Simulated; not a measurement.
# As2H3 (doublet): SPW92, PBE, BLYP over a scan of the distance As1–As2, cc-pVDZ, part 2 of 3

Gaussian basis; cc-pVDZ, all electrons in the functionals. The steps go on from the part before.

## Step 16: PBE, 2.696 Å

Input file in.yaml:

```yaml
crystal:
  periodic: [false, false, false]
  atoms:
    - {symbol: As, position_ang: [0.048626, 0.032302, 1.336477]}
    - {symbol: As, position_ang: [-0.024317, -0.044050, -1.357454]}
    - {symbol: H, position_ang: [-1.291847, 0.739995, 1.490082]}
    - {symbol: H, position_ang: [-0.575258, -1.347495, 1.489509]}
    - {symbol: H, position_ang: [0.060144, 1.480703, -1.420357]}
basis:
  gaussian: {orbitals: cc-pVDZ}
magnetization: {spin_polarized: true, initial_magnetization: 1}
hamiltonian: {xc: {name: PBE}}
output: {orbitals: {seedname: orbitals}}
```

Run with:

```bash
$ dft run in.yaml --threads 1 --pin off --events-out ev --progress --plain --max-ram 2393MiB
```

Standard output, shortened:

```text
Functional definition: PBE
  name "PBE"
  cite "Perdew, Burke & Ernzerhof, Phys. Rev. Lett. 77, 3865 (1996) doi:10.1103/PhysRevLett.77.3865"
  parent pbe
[...]
788 factors; integrals over basis functions are off by at most 1.3e-3 eV
[...]
mean field -121710.72030058 eV, -4472.7864725571 hartree, gradient 5.6e-5 eV, S^2 0.754723; 0 other end points of the search recorded, 0 dependent functions left out
reference -121710.72032665 eV, -4472.7864735150 hartree; 35, 34 occupied and 34, 35 virtual orbitals, 788 factors
Total energy: -121710.72032665 eV, -4472.7864735150 hartree
```

Wall time 3.1 s (1 thread of Arm Neoverse V1, shared host).

From the report: ⟨S²⟩ of the determinant 0.755 (pure doublet: 0.75).

From 2.421 Å: +4.3 kcal/mol.

## Step 17: PBE, 2.966 Å

Input file in.yaml:

```yaml
crystal:
  periodic: [false, false, false]
  atoms:
    - {symbol: As, position_ang: [0.052255, 0.036100, 1.470484]}
    - {symbol: As, position_ang: [-0.027993, -0.047898, -1.493240]}
    - {symbol: H, position_ang: [-1.288218, 0.743793, 1.624089]}
    - {symbol: H, position_ang: [-0.571629, -1.343697, 1.623516]}
    - {symbol: H, position_ang: [0.056468, 1.476855, -1.556143]}
basis:
  gaussian: {orbitals: cc-pVDZ}
magnetization: {spin_polarized: true, initial_magnetization: 1}
hamiltonian: {xc: {name: PBE}}
output: {orbitals: {seedname: orbitals}}
```

The command is unchanged.

Standard output, shortened:

```text
Functional definition: PBE
  name "PBE"
  cite "Perdew, Burke & Ernzerhof, Phys. Rev. Lett. 77, 3865 (1996) doi:10.1103/PhysRevLett.77.3865"
  parent pbe
[...]
788 factors; integrals over basis functions are off by at most 1.3e-3 eV
[...]
mean field -121710.27849322 eV, -4472.7702364359 hartree, gradient 8.9e-5 eV, S^2 0.760871; 0 other end points of the search recorded, 0 dependent functions left out
reference -121710.27851993 eV, -4472.7702374175 hartree; 35, 34 occupied and 34, 35 virtual orbitals, 788 factors
Total energy: -121710.27851993 eV, -4472.7702374175 hartree
```

Wall time 3.1 s (1 thread of Arm Neoverse V1, shared host).

From the report: ⟨S²⟩ of the determinant 0.761 (pure doublet: 0.75).

From 2.421 Å: +14.5 kcal/mol.

## Step 18: PBE, 3.394 Å

Input file in.yaml:

```yaml
crystal:
  periodic: [false, false, false]
  atoms:
    - {symbol: As, position_ang: [0.058006, 0.042121, 1.682910]}
    - {symbol: As, position_ang: [-0.033821, -0.053999, -1.708486]}
    - {symbol: H, position_ang: [-1.282467, 0.749814, 1.836515]}
    - {symbol: H, position_ang: [-0.565878, -1.337676, 1.835942]}
    - {symbol: H, position_ang: [0.050640, 1.470754, -1.771389]}
basis:
  gaussian: {orbitals: cc-pVDZ}
magnetization: {spin_polarized: true, initial_magnetization: 1}
hamiltonian: {xc: {name: PBE}}
output: {orbitals: {seedname: orbitals}}
```

The command is unchanged.

Standard output, shortened:

```text
Functional definition: PBE
  name "PBE"
  cite "Perdew, Burke & Ernzerhof, Phys. Rev. Lett. 77, 3865 (1996) doi:10.1103/PhysRevLett.77.3865"
  parent pbe
[...]
790 factors; integrals over basis functions are off by at most 1.3e-3 eV
[...]
mean field -121709.54530255 eV, -4472.7432921760 hartree, gradient 9.1e-6 eV, S^2 0.838917; 2 other end points of the search recorded, 0 dependent functions left out
reference -121709.54533068 eV, -4472.7432932096 hartree; 35, 34 occupied and 34, 35 virtual orbitals, 790 factors
Total energy: -121709.54533068 eV, -4472.7432932096 hartree
```

Wall time 3.9 s (1 thread of Arm Neoverse V1, shared host).

From the report: ⟨S²⟩ of the determinant 0.839 (pure doublet: 0.75).

From 2.421 Å: +31.4 kcal/mol.

## Step 19: PBE, 3.956 Å

Input file in.yaml:

```yaml
crystal:
  periodic: [false, false, false]
  atoms:
    - {symbol: As, position_ang: [0.065559, 0.050027, 1.961843]}
    - {symbol: As, position_ang: [-0.041474, -0.062009, -1.991121]}
    - {symbol: H, position_ang: [-1.274914, 0.757720, 2.115448]}
    - {symbol: H, position_ang: [-0.558325, -1.329770, 2.114875]}
    - {symbol: H, position_ang: [0.042987, 1.462744, -2.054024]}
basis:
  gaussian: {orbitals: cc-pVDZ}
magnetization: {spin_polarized: true, initial_magnetization: 1}
hamiltonian: {xc: {name: PBE}}
output: {orbitals: {seedname: orbitals}}
```

The command is unchanged.

Standard output, shortened:

```text
Functional definition: PBE
  name "PBE"
  cite "Perdew, Burke & Ernzerhof, Phys. Rev. Lett. 77, 3865 (1996) doi:10.1103/PhysRevLett.77.3865"
  parent pbe
[...]
791 factors; integrals over basis functions are off by at most 1.3e-3 eV
[...]
mean field -121708.96174740 eV, -4472.7218469197 hartree, gradient 3.4e-5 eV, S^2 1.386917; 5 other end points of the search recorded, 0 dependent functions left out
reference -121708.96177789 eV, -4472.7218480402 hartree; 35, 34 occupied and 34, 35 virtual orbitals, 791 factors
Total energy: -121708.96177789 eV, -4472.7218480402 hartree
```

Run time: 7 s. Hardware: 1 thread of Arm Neoverse V1, shared host.

From the report: ⟨S²⟩ of the determinant 1.387 (pure doublet: 0.75). The determinant is far from a pure spin state, so its energy mixes those of several spin states (harmless only where they are near-degenerate, as at dissociation).

From 2.421 Å: +44.9 kcal/mol.

## Step 20: PBE, 4.395 Å

Input file in.yaml:

```yaml
crystal:
  periodic: [false, false, false]
  atoms:
    - {symbol: As, position_ang: [0.423544, -0.120742, 1.707904]}
    - {symbol: As, position_ang: [0.304633, -0.245211, -2.683723]}
    - {symbol: H, position_ang: [-0.916929, 0.586951, 1.861509]}
    - {symbol: H, position_ang: [-0.200340, -1.500539, 1.860936]}
    - {symbol: H, position_ang: [0.389094, 1.279542, -2.746626]}
basis:
  gaussian: {orbitals: cc-pVDZ}
magnetization: {spin_polarized: true, initial_magnetization: 1}
hamiltonian: {xc: {name: PBE}}
output: {orbitals: {seedname: orbitals}}
```

Launched as before.

Standard output, shortened:

```text
Functional definition: PBE
  name "PBE"
  cite "Perdew, Burke & Ernzerhof, Phys. Rev. Lett. 77, 3865 (1996) doi:10.1103/PhysRevLett.77.3865"
  parent pbe
[...]
791 factors; integrals over basis functions are off by at most 1.3e-3 eV
[...]
mean field -121708.79173873 eV, -4472.7155992161 hartree, gradient 4.5e-5 eV, S^2 1.620090; 4 other end points of the search recorded, 0 dependent functions left out
reference -121708.79177047 eV, -4472.7156003828 hartree; 35, 34 occupied and 34, 35 virtual orbitals, 791 factors
Total energy: -121708.79177047 eV, -4472.7156003828 hartree
```

Wall time 7 s (1 thread of Arm Neoverse V1, shared host).

From the report: ⟨S²⟩ of the determinant 1.620 (pure doublet: 0.75). The determinant is far from a pure spin state, so its energy mixes those of several spin states (harmless only where they are near-degenerate, as at dissociation).

From 2.421 Å: +48.8 kcal/mol.

## Step 21: PBE, 5.447 Å

Input file in.yaml:

```yaml
crystal:
  periodic: [false, false, false]
  atoms:
    - {symbol: As, position_ang: [0.434929, -0.108825, 2.128381]}
    - {symbol: As, position_ang: [0.287555, -0.263087, -3.314439]}
    - {symbol: H, position_ang: [-0.905544, 0.598868, 2.281986]}
    - {symbol: H, position_ang: [-0.188955, -1.488622, 2.281413]}
    - {symbol: H, position_ang: [0.372016, 1.261666, -3.377342]}
basis:
  gaussian: {orbitals: cc-pVDZ}
magnetization: {spin_polarized: true, initial_magnetization: 1}
hamiltonian: {xc: {name: PBE}}
output: {orbitals: {seedname: orbitals}}
```

Launched as before.

Standard output, shortened:

```text
Functional definition: PBE
  name "PBE"
  cite "Perdew, Burke & Ernzerhof, Phys. Rev. Lett. 77, 3865 (1996) doi:10.1103/PhysRevLett.77.3865"
  parent pbe
[...]
789 factors; integrals over basis functions are off by at most 1.3e-3 eV
[...]
mean field -121708.68932588 eV, -4472.7118356134 hartree, gradient 1.2e-5 eV, S^2 1.746419; 4 other end points of the search recorded, 0 dependent functions left out
reference -121708.68935982 eV, -4472.7118368607 hartree; 35, 34 occupied and 34, 35 virtual orbitals, 789 factors
Total energy: -121708.68935982 eV, -4472.7118368607 hartree
```

It took 11 s on 1 thread of Arm Neoverse V1, shared host.

From the report: ⟨S²⟩ of the determinant 1.746 (pure doublet: 0.75). The determinant is far from a pure spin state, so its energy mixes those of several spin states (harmless only where they are near-degenerate, as at dissociation).

From 2.421 Å: +51.1 kcal/mol.

## Step 22: PBE, 6.488 Å

Input file in.yaml:

```yaml
crystal:
  periodic: [false, false, false]
  atoms:
    - {symbol: As, position_ang: [0.446195, -0.097032, 2.544462]}
    - {symbol: As, position_ang: [0.270656, -0.280776, -3.938560]}
    - {symbol: H, position_ang: [-0.894278, 0.610661, 2.698067]}
    - {symbol: H, position_ang: [-0.177689, -1.476829, 2.697494]}
    - {symbol: H, position_ang: [0.355117, 1.243977, -4.001463]}
basis:
  gaussian: {orbitals: cc-pVDZ}
magnetization: {spin_polarized: true, initial_magnetization: 1}
hamiltonian: {xc: {name: PBE}}
output: {orbitals: {seedname: orbitals}}
```

The command is unchanged.

Standard output, shortened:

```text
Functional definition: PBE
  name "PBE"
  cite "Perdew, Burke & Ernzerhof, Phys. Rev. Lett. 77, 3865 (1996) doi:10.1103/PhysRevLett.77.3865"
  parent pbe
[...]
789 factors; integrals over basis functions are off by at most 1.3e-3 eV
[...]
mean field -121708.67812818 eV, -4472.7114241056 hartree, gradient 7.6e-6 eV, S^2 1.756191; 4 other end points of the search recorded, 0 dependent functions left out
reference -121708.67816503 eV, -4472.7114254597 hartree; 35, 34 occupied and 34, 35 virtual orbitals, 789 factors
Total energy: -121708.67816503 eV, -4472.7114254597 hartree
```

Wall time 20 s (1 thread of Arm Neoverse V1, shared host).

From the report: ⟨S²⟩ of the determinant 1.756 (pure doublet: 0.75). The determinant is far from a pure spin state, so its energy mixes those of several spin states (harmless only where they are near-degenerate, as at dissociation).

From 2.421 Å: +51.4 kcal/mol.

## Step 23: PBE, 8.384 Å

Input file in.yaml:

```yaml
crystal:
  periodic: [false, false, false]
  atoms:
    - {symbol: As, position_ang: [0.466714, -0.075554, 3.302280]}
    - {symbol: As, position_ang: [0.239877, -0.312993, -5.075287]}
    - {symbol: H, position_ang: [-0.873759, 0.632139, 3.455885]}
    - {symbol: H, position_ang: [-0.157170, -1.455351, 3.455312]}
    - {symbol: H, position_ang: [0.324338, 1.211760, -5.138190]}
basis:
  gaussian: {orbitals: cc-pVDZ}
magnetization: {spin_polarized: true, initial_magnetization: 1}
hamiltonian: {xc: {name: PBE}}
output: {orbitals: {seedname: orbitals}}
```

Launched as before.

Standard output, shortened:

```text
Functional definition: PBE
  name "PBE"
  cite "Perdew, Burke & Ernzerhof, Phys. Rev. Lett. 77, 3865 (1996) doi:10.1103/PhysRevLett.77.3865"
  parent pbe
[...]
789 factors; integrals over basis functions are off by at most 1.3e-3 eV
[...]
mean field -121708.67741510 eV, -4472.7113979005 hartree, gradient 6.7e-6 eV, S^2 1.756629; 4 other end points of the search recorded, 0 dependent functions left out
reference -121708.67745641 eV, -4472.7113994184 hartree; 35, 34 occupied and 34, 35 virtual orbitals, 789 factors
Total energy: -121708.67745641 eV, -4472.7113994184 hartree
```

It took 10 s on 1 thread of Arm Neoverse V1, shared host.

From the report: ⟨S²⟩ of the determinant 1.757 (pure doublet: 0.75). The determinant is far from a pure spin state, so its energy mixes those of several spin states (harmless only where they are near-degenerate, as at dissociation).

From 2.421 Å: +51.4 kcal/mol.

## Step 24: BLYP, 1.913 Å

Input file in.yaml:

```yaml
crystal:
  periodic: [false, false, false]
  atoms:
    - {symbol: As, position_ang: [0.038104, 0.021288, 0.947857]}
    - {symbol: As, position_ang: [-0.013654, -0.032889, -0.963675]}
    - {symbol: H, position_ang: [-1.302369, 0.728981, 1.101462]}
    - {symbol: H, position_ang: [-0.585780, -1.358509, 1.100889]}
    - {symbol: H, position_ang: [0.070807, 1.491864, -1.026578]}
basis:
  gaussian: {orbitals: cc-pVDZ}
magnetization: {spin_polarized: true, initial_magnetization: 1}
hamiltonian: {xc: {name: BLYP}}
```

Launched as before.

Standard output, shortened:

```text
Functional definition: BLYP
  name "BLYP"
  cite "Becke, Phys. Rev. A 38, 3098 (1988) doi:10.1103/PhysRevA.38.3098"
  cite "Lee, Yang & Parr, Phys. Rev. B 37, 785 (1988) doi:10.1103/PhysRevB.37.785"
[...]
787 factors; integrals over basis functions are off by at most 1.1e-3 eV
[...]
mean field -121728.63044385 eV, -4473.4446581823 hartree, gradient 4.9e-5 eV, S^2 0.752246; 0 other end points of the search recorded, 0 dependent functions left out
reference -121728.63069944 eV, -4473.4446675750 hartree; 35, 34 occupied and 34, 35 virtual orbitals, 787 factors
Total energy: -121728.63069944 eV, -4473.4446675750 hartree
```

It took 3.3 s on 1 thread of Arm Neoverse V1, shared host.

From the report: ⟨S²⟩ of the determinant 0.752 (pure doublet: 0.75).

## Step 25: BLYP, 2.191 Å

Input file in.yaml:

```yaml
crystal:
  periodic: [false, false, false]
  atoms:
    - {symbol: As, position_ang: [0.041840, 0.025199, 1.085835]}
    - {symbol: As, position_ang: [-0.017440, -0.036852, -1.103484]}
    - {symbol: H, position_ang: [-1.298633, 0.732892, 1.239440]}
    - {symbol: H, position_ang: [-0.582044, -1.354598, 1.238867]}
    - {symbol: H, position_ang: [0.067021, 1.487901, -1.166387]}
basis:
  gaussian: {orbitals: cc-pVDZ}
magnetization: {spin_polarized: true, initial_magnetization: 1}
hamiltonian: {xc: {name: BLYP}}
```

Same command.

Standard output, shortened:

```text
Functional definition: BLYP
  name "BLYP"
  cite "Becke, Phys. Rev. A 38, 3098 (1988) doi:10.1103/PhysRevA.38.3098"
  cite "Lee, Yang & Parr, Phys. Rev. B 37, 785 (1988) doi:10.1103/PhysRevB.37.785"
[...]
788 factors; integrals over basis functions are off by at most 1.2e-3 eV
[...]
mean field -121731.20728633 eV, -4473.5393553968 hartree, gradient 6.1e-5 eV, S^2 0.751928; 0 other end points of the search recorded, 0 dependent functions left out
reference -121731.20754549 eV, -4473.5393649208 hartree; 35, 34 occupied and 34, 35 virtual orbitals, 788 factors
Total energy: -121731.20754549 eV, -4473.5393649208 hartree
```

Wall time 3.2 s (1 thread of Arm Neoverse V1, shared host).

From the report: ⟨S²⟩ of the determinant 0.752 (pure doublet: 0.75).

## Step 26: BLYP, 2.421 Å

Input file in.yaml:

```yaml
crystal:
  periodic: [false, false, false]
  atoms:
    - {symbol: As, position_ang: [0.044935, 0.028439, 1.200164]}
    - {symbol: As, position_ang: [-0.020577, -0.040135, -1.219332]}
    - {symbol: H, position_ang: [-1.295538, 0.736132, 1.353769]}
    - {symbol: H, position_ang: [-0.578949, -1.351358, 1.353196]}
    - {symbol: H, position_ang: [0.063884, 1.484618, -1.282235]}
basis:
  gaussian: {orbitals: cc-pVDZ}
magnetization: {spin_polarized: true, initial_magnetization: 1}
hamiltonian: {xc: {name: BLYP}}
```

Launched as before.

Standard output, shortened:

```text
Functional definition: BLYP
  name "BLYP"
  cite "Becke, Phys. Rev. A 38, 3098 (1988) doi:10.1103/PhysRevA.38.3098"
  cite "Lee, Yang & Parr, Phys. Rev. B 37, 785 (1988) doi:10.1103/PhysRevB.37.785"
[...]
788 factors; integrals over basis functions are off by at most 1.3e-3 eV
[...]
mean field -121731.73527882 eV, -4473.5587587631 hartree, gradient 6.0e-5 eV, S^2 0.752070; 0 other end points of the search recorded, 0 dependent functions left out
reference -121731.73554194 eV, -4473.5587684325 hartree; 35, 34 occupied and 34, 35 virtual orbitals, 788 factors
Total energy: -121731.73554194 eV, -4473.5587684325 hartree
```

Run time: 3.1 s. Hardware: 1 thread of Arm Neoverse V1, shared host.

From the report: ⟨S²⟩ of the determinant 0.752 (pure doublet: 0.75).

## Step 27: BLYP, 2.696 Å

Input file in.yaml:

```yaml
crystal:
  periodic: [false, false, false]
  atoms:
    - {symbol: As, position_ang: [0.048626, 0.032302, 1.336477]}
    - {symbol: As, position_ang: [-0.024317, -0.044050, -1.357454]}
    - {symbol: H, position_ang: [-1.291847, 0.739995, 1.490082]}
    - {symbol: H, position_ang: [-0.575258, -1.347495, 1.489509]}
    - {symbol: H, position_ang: [0.060144, 1.480703, -1.420357]}
basis:
  gaussian: {orbitals: cc-pVDZ}
magnetization: {spin_polarized: true, initial_magnetization: 1}
hamiltonian: {xc: {name: BLYP}}
```

Launched as before.

Standard output, shortened:

```text
Functional definition: BLYP
  name "BLYP"
  cite "Becke, Phys. Rev. A 38, 3098 (1988) doi:10.1103/PhysRevA.38.3098"
  cite "Lee, Yang & Parr, Phys. Rev. B 37, 785 (1988) doi:10.1103/PhysRevB.37.785"
[...]
788 factors; integrals over basis functions are off by at most 1.3e-3 eV
[...]
mean field -121731.63570372 eV, -4473.5550994454 hartree, gradient 5.2e-5 eV, S^2 0.753141; 0 other end points of the search recorded, 0 dependent functions left out
reference -121731.63597125 eV, -4473.5551092769 hartree; 35, 34 occupied and 34, 35 virtual orbitals, 788 factors
Total energy: -121731.63597125 eV, -4473.5551092769 hartree
```

It took 3 s on 1 thread of Arm Neoverse V1, shared host.

From the report: ⟨S²⟩ of the determinant 0.753 (pure doublet: 0.75).

From 2.421 Å: +2.3 kcal/mol.

## Step 28: BLYP, 2.966 Å

Input file in.yaml:

```yaml
crystal:
  periodic: [false, false, false]
  atoms:
    - {symbol: As, position_ang: [0.052255, 0.036100, 1.470484]}
    - {symbol: As, position_ang: [-0.027993, -0.047898, -1.493240]}
    - {symbol: H, position_ang: [-1.288218, 0.743793, 1.624089]}
    - {symbol: H, position_ang: [-0.571629, -1.343697, 1.623516]}
    - {symbol: H, position_ang: [0.056468, 1.476855, -1.556143]}
basis:
  gaussian: {orbitals: cc-pVDZ}
magnetization: {spin_polarized: true, initial_magnetization: 1}
hamiltonian: {xc: {name: BLYP}}
```

Launched as before.

Standard output, shortened:

```text
Functional definition: BLYP
  name "BLYP"
  cite "Becke, Phys. Rev. A 38, 3098 (1988) doi:10.1103/PhysRevA.38.3098"
  cite "Lee, Yang & Parr, Phys. Rev. B 37, 785 (1988) doi:10.1103/PhysRevB.37.785"
[...]
788 factors; integrals over basis functions are off by at most 1.3e-3 eV
[...]
mean field -121731.26123725 eV, -4473.5413380564 hartree, gradient 8.3e-5 eV, S^2 0.756588; 1 other end points of the search recorded, 0 dependent functions left out
reference -121731.26151028 eV, -4473.5413480902 hartree; 35, 34 occupied and 34, 35 virtual orbitals, 788 factors
Total energy: -121731.26151028 eV, -4473.5413480902 hartree
```

It took 3.4 s on 1 thread of Arm Neoverse V1, shared host.

From the report: ⟨S²⟩ of the determinant 0.757 (pure doublet: 0.75).

From 2.421 Å: +10.9 kcal/mol.

## Step 29: BLYP, 3.394 Å

Input file in.yaml:

```yaml
crystal:
  periodic: [false, false, false]
  atoms:
    - {symbol: As, position_ang: [0.058006, 0.042121, 1.682910]}
    - {symbol: As, position_ang: [-0.033821, -0.053999, -1.708486]}
    - {symbol: H, position_ang: [-1.282467, 0.749814, 1.836515]}
    - {symbol: H, position_ang: [-0.565878, -1.337676, 1.835942]}
    - {symbol: H, position_ang: [0.050640, 1.470754, -1.771389]}
basis:
  gaussian: {orbitals: cc-pVDZ}
magnetization: {spin_polarized: true, initial_magnetization: 1}
hamiltonian: {xc: {name: BLYP}}
```

The command is unchanged.

Standard output, shortened:

```text
Functional definition: BLYP
  name "BLYP"
  cite "Becke, Phys. Rev. A 38, 3098 (1988) doi:10.1103/PhysRevA.38.3098"
  cite "Lee, Yang & Parr, Phys. Rev. B 37, 785 (1988) doi:10.1103/PhysRevB.37.785"
[...]
790 factors; integrals over basis functions are off by at most 1.3e-3 eV
[...]
mean field -121730.59739233 eV, -4473.5169422055 hartree, gradient 4.5e-5 eV, S^2 0.792558; 3 other end points of the search recorded, 0 dependent functions left out
reference -121730.59767705 eV, -4473.5169526690 hartree; 35, 34 occupied and 34, 35 virtual orbitals, 790 factors
Total energy: -121730.59767705 eV, -4473.5169526690 hartree
```

Run time: 3.7 s. Hardware: 1 thread of Arm Neoverse V1, shared host.

From the report: ⟨S²⟩ of the determinant 0.793 (pure doublet: 0.75).

From 2.421 Å: +26.2 kcal/mol.

## Step 30: BLYP, 3.956 Å

Input file in.yaml:

```yaml
crystal:
  periodic: [false, false, false]
  atoms:
    - {symbol: As, position_ang: [0.065559, 0.050027, 1.961843]}
    - {symbol: As, position_ang: [-0.041474, -0.062009, -1.991121]}
    - {symbol: H, position_ang: [-1.274914, 0.757720, 2.115448]}
    - {symbol: H, position_ang: [-0.558325, -1.329770, 2.114875]}
    - {symbol: H, position_ang: [0.042987, 1.462744, -2.054024]}
basis:
  gaussian: {orbitals: cc-pVDZ}
magnetization: {spin_polarized: true, initial_magnetization: 1}
hamiltonian: {xc: {name: BLYP}}
```

The command is unchanged.

Standard output, shortened:

```text
Functional definition: BLYP
  name "BLYP"
  cite "Becke, Phys. Rev. A 38, 3098 (1988) doi:10.1103/PhysRevA.38.3098"
  cite "Lee, Yang & Parr, Phys. Rev. B 37, 785 (1988) doi:10.1103/PhysRevB.37.785"
[...]
791 factors; integrals over basis functions are off by at most 1.3e-3 eV
[...]
mean field -121730.00386555 eV, -4473.4951304989 hartree, gradient 7.5e-6 eV, S^2 1.255256; 6 other end points of the search recorded, 0 dependent functions left out
reference -121730.00416794 eV, -4473.4951416113 hartree; 35, 34 occupied and 34, 35 virtual orbitals, 791 factors
Total energy: -121730.00416794 eV, -4473.4951416113 hartree
```

Wall time 7.5 s (1 thread of Arm Neoverse V1, shared host).

From the report: ⟨S²⟩ of the determinant 1.255 (pure doublet: 0.75). The determinant is far from a pure spin state, so its energy mixes those of several spin states (harmless only where they are near-degenerate, as at dissociation).

From 2.421 Å: +39.9 kcal/mol.

[end of part 2 of 3]
